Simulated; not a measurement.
# SiGeHO (quartet): from a generated start to a stationary point

Aim: relax a generated start of SiGeHO (quartet) and see which bonds hold.

Computed with an electronic-structure code, Gaussian basis. Level: UKS PBE0/def2-TZVP.

**1. Where the work starts**

4 atoms, charge 0, spin multiplicity 4.

Atoms are counted from 1 here; the program's logs count them from 0.

Bond lengths: Ge1–Si2 2.288 Å, Si2–O3 1.670 Å, O3–H4 0.953 Å. Angles: Ge1–Si2–O3 111.1°, Si2–O3–H4 127.0°.

The start was built by rule and, where that kept it together, relaxed with GFN2-xTB. Sticks and bond lists go by distance. No spin-orbit coupling is included. 

**2. Relaxation**

File in.yaml:

```yaml
crystal:
  periodic: [false, false, false]
  atoms:
    - {symbol: Ge, position_ang: [-0.924053, -0.375777, -0.003409]}
    - {symbol: Si, position_ang: [0.943520, 0.946559, 0.008542]}
    - {symbol: O, position_ang: [2.335350, 0.023104, 0.000282]}
    - {symbol: H, position_ang: [3.234080, 0.339525, 0.003156]}
basis:
  gaussian: {orbitals: def2-TZVP}
magnetization: {spin_polarized: true, initial_magnetization: 3}
hamiltonian: {xc: pbe0}
relax: {f_tol: 0.004, max_steps: 80}
```

Command:

```sh
$ dft run in.yaml --threads 1 --pin off --events-out ev --progress --plain --max-ram 2176MiB
```

Standard output:

```text
Functional definition: PBE0
  name "PBE0"
  cite "Adamo & Barone, J. Chem. Phys. 110, 6158 (1999) doi:10.1063/1.478522"
  cite "Perdew, Burke & Ernzerhof, Phys. Rev. Lett. 77, 3865 (1996) doi:10.1103/PhysRevLett.77.3865"
  parent pbe
  parameter a = 0.25
  parameter kappa = 0.804
  parameter beta = 0.06672455060314922
  exchange = (1 - a)*pbe_x(kappa = kappa, mu = beta*pi^2/3) + a*exact_x
  correlation = pbe_c(beta = beta)
864 factors; their error is unknown
mean field evaluation 1: about -66440.6334 eV, gradient 3.9e1 eV
mean field evaluation 2: about -66402.7305 eV, gradient 9.7e1 eV
mean field evaluation 4: about -66445.7119 eV, gradient 3.2e0 eV
mean field evaluation 8: about -66445.7805 eV, gradient 1.1e-1 eV
mean field evaluation 16: about -66446.0934 eV, gradient 6.1e-4 eV
mean field -66446.09337452 eV, -2441.8488927339 hartree, gradient 6.3e-5 eV, S^2 3.754943; 0 other end points of the search recorded, 0 dependent functions left out
the calculation of the forces begins
reference -66446.09340018 eV, -2441.8488936770 hartree; 29, 26 occupied and 93, 96 virtual orbitals, 864 factors
relax step   1: F+E_penalty+E_count = -66446.09337452 eV  Δ(F+E_penalty+E_count) = +0.000e0 eV  max|allowed force component| = 1.604e0 eV/Å  Δτ_max = 0.0000 Å  (36 SCF iters, accepted)
these checks for a lower state are left out or cut short: starts, cluster_reference, orbital_swaps, neighbouring_geometries, increment
864 factors; their error is unknown
mean field -66446.15697140 eV, -2441.8512298759 hartree, gradient 2.5e-5 eV, S^2 3.755452; 0 other end points of the search recorded, 0 dependent functions left out
the calculation of the forces begins
reference -66446.15699734 eV, -2441.8512308293 hartree; 29, 26 occupied and 93, 96 virtual orbitals, 864 factors
relax step   2: F+E_penalty+E_count = -66446.15697140 eV  Δ(F+E_penalty+E_count) = -6.360e-2 eV  max|allowed force component| = 6.810e-1 eV/Å  Δτ_max = 0.0453 Å  (39 SCF iters, accepted)
these checks for a lower state are left out or cut short: starts, cluster_reference, orbital_swaps, neighbouring_geometries, increment
864 factors; their error is unknown
mean field evaluation 32: about -66446.1694 eV, gradient 1.4e-1 eV
mean field -66446.16947347 eV, -2441.8516893187 hartree, gradient 1.4e-5 eV, S^2 3.755661; 0 other end points of the search recorded, 0 dependent functions left out
the calculation of the forces begins
reference -66446.16949954 eV, -2441.8516902768 hartree; 29, 26 occupied and 93, 96 virtual orbitals, 864 factors
relax step   3: F+E_penalty+E_count = -66446.16947347 eV  Δ(F+E_penalty+E_count) = -1.250e-2 eV  max|allowed force component| = 1.332e-1 eV/Å  Δτ_max = 0.0257 Å  (41 SCF iters, accepted)
these checks for a lower state are left out or cut short: starts, cluster_reference, orbital_swaps, neighbouring_geometries, increment
864 factors; their error is unknown
mean field -66446.17308259 eV, -2441.8518219515 hartree, gradient 2.7e-5 eV, S^2 3.755607; 0 other end points of the search recorded, 0 dependent functions left out
the calculation of the forces begins
reference -66446.17310850 eV, -2441.8518229035 hartree; 29, 26 occupied and 93, 96 virtual orbitals, 864 factors
relax step   4: F+E_penalty+E_count = -66446.17308259 eV  Δ(F+E_penalty+E_count) = -3.609e-3 eV  max|allowed force component| = 4.068e-1 eV/Å  Δτ_max = 0.0535 Å  (36 SCF iters, accepted)
these checks for a lower state are left out or cut short: starts, cluster_reference, orbital_swaps, neighbouring_geometries, increment
864 factors; their error is unknown
mean field -66446.17488988 eV, -2441.8518883682 hartree, gradient 9.8e-6 eV, S^2 3.755666; 0 other end points of the search recorded, 0 dependent functions left out
the calculation of the forces begins
reference -66446.17491585 eV, -2441.8518893225 hartree; 29, 26 occupied and 93, 96 virtual orbitals, 864 factors
relax step   5: F+E_penalty+E_count = -66446.17488988 eV  Δ(F+E_penalty+E_count) = -1.807e-3 eV  max|allowed force component| = 1.664e-2 eV/Å  Δτ_max = 0.0134 Å  (39 SCF iters, accepted)
these checks for a lower state are left out or cut short: starts, cluster_reference, orbital_swaps, neighbouring_geometries, increment
864 factors; their error is unknown
mean field -66446.17490816 eV, -2441.8518890398 hartree, gradient 2.0e-5 eV, S^2 3.755676; 0 other end points of the search recorded, 0 dependent functions left out
the calculation of the forces begins
reference -66446.17493412 eV, -2441.8518899941 hartree; 29, 26 occupied and 93, 96 virtual orbitals, 864 factors
relax step   6: F+E_penalty+E_count = -66446.17490816 eV  Δ(F+E_penalty+E_count) = -1.828e-5 eV  max|allowed force component| = 4.150e-3 eV/Å  Δτ_max = 0.0023 Å  (31 SCF iters, accepted)
these checks for a lower state are left out or cut short: starts, cluster_reference, orbital_swaps, neighbouring_geometries, increment
864 factors; their error is unknown
mean field -66446.17490904 eV, -2441.8518890722 hartree, gradient 4.0e-5 eV, S^2 3.755677; 0 other end points of the search recorded, 0 dependent functions left out
the calculation of the forces begins
reference -66446.17493501 eV, -2441.8518900265 hartree; 29, 26 occupied and 93, 96 virtual orbitals, 864 factors
relax step   7: F+E_penalty+E_count = -66446.17490904 eV  Δ(F+E_penalty+E_count) = -8.815e-7 eV  max|allowed force component| = 4.406e-4 eV/Å  Δτ_max = 0.0005 Å  (28 SCF iters, accepted)
864 factors; their error is unknown
mean field evaluation 64: about -66446.1749 eV, gradient 4.0e-5 eV
mean field -66446.17490904 eV, -2441.8518890722 hartree, gradient 4.0e-5 eV, S^2 3.755677; 1 other end points of the search recorded, 0 dependent functions left out
the calculation of the forces begins
reference -66446.17493501 eV, -2441.8518900265 hartree; 29, 26 occupied and 93, 96 virtual orbitals, 864 factors
Total energy: -66446.17493501 eV, -2441.8518900265 hartree
Atom 0 at    -0.992803    -0.383199    -0.003482 Å, force    -0.000026     0.000009     0.000000 eV/Å
Atom 1 at     1.008642     0.937562     0.008472 Å, force     0.000161    -0.000111    -0.000001 eV/Å
Atom 2 at     2.352242    -0.016433    -0.000079 Å, force    -0.000441    -0.000096    -0.000001 eV/Å
Atom 3 at     3.220815     0.395481     0.003659 Å, force     0.000305     0.000197     0.000002 eV/Å
Dipole moment:     0.411201     0.242275     0.002194 e Å
```

Run time: 39 s. Hardware: 1 thread of Intel Xeon Platinum 8375C at 2.90GHz, shared host; peak memory 0.32 GiB.

The steps of the relaxation:

```tsv
step	energy from step 1 (eV)	largest force component (eV/Å)
1	0.0000	1.6036
2	-0.0636	0.6810
3	-0.0761	0.1332
4	-0.0797	0.4068
5	-0.0815	0.0166
6	-0.0815	0.0042
7	-0.0815	0.0004
```

Bonds that changed most:

```tsv
bond	before (Å)	after (Å)	change (Å)
Ge1–Si2	2.288	2.398	+0.110
Si2–O3	1.670	1.648	-0.022
O3–H4	0.953	0.961	+0.008
```

Mulliken charges at the end point, from the report:

```tsv
atom	value (e)
Ge1	-0.10
Si2	0.22
O3	-0.45
H4	0.33
```

At the end: Bond lengths: Ge1–Si2 2.398 Å, Si2–O3 1.648 Å, O3–H4 0.961 Å. Angles: Ge1–Si2–O3 111.2°, Si2–O3–H4 119.2°.

**3. What came out**

```
                  quantity           value
                     steps               7
             energy gained        0.082 eV
shift from the start (rms)         0.060 Å
              total energy  -66446.1749 eV
             dipole moment          2.29 D
                      ⟨S²⟩           3.756
```

The bonds of the start are those of the end. Ge1–Si2 went from 2.288 to 2.398 Å. No vibrations were run, so this is a stationary point, not a proven minimum, and this spin need not be the ground state's.
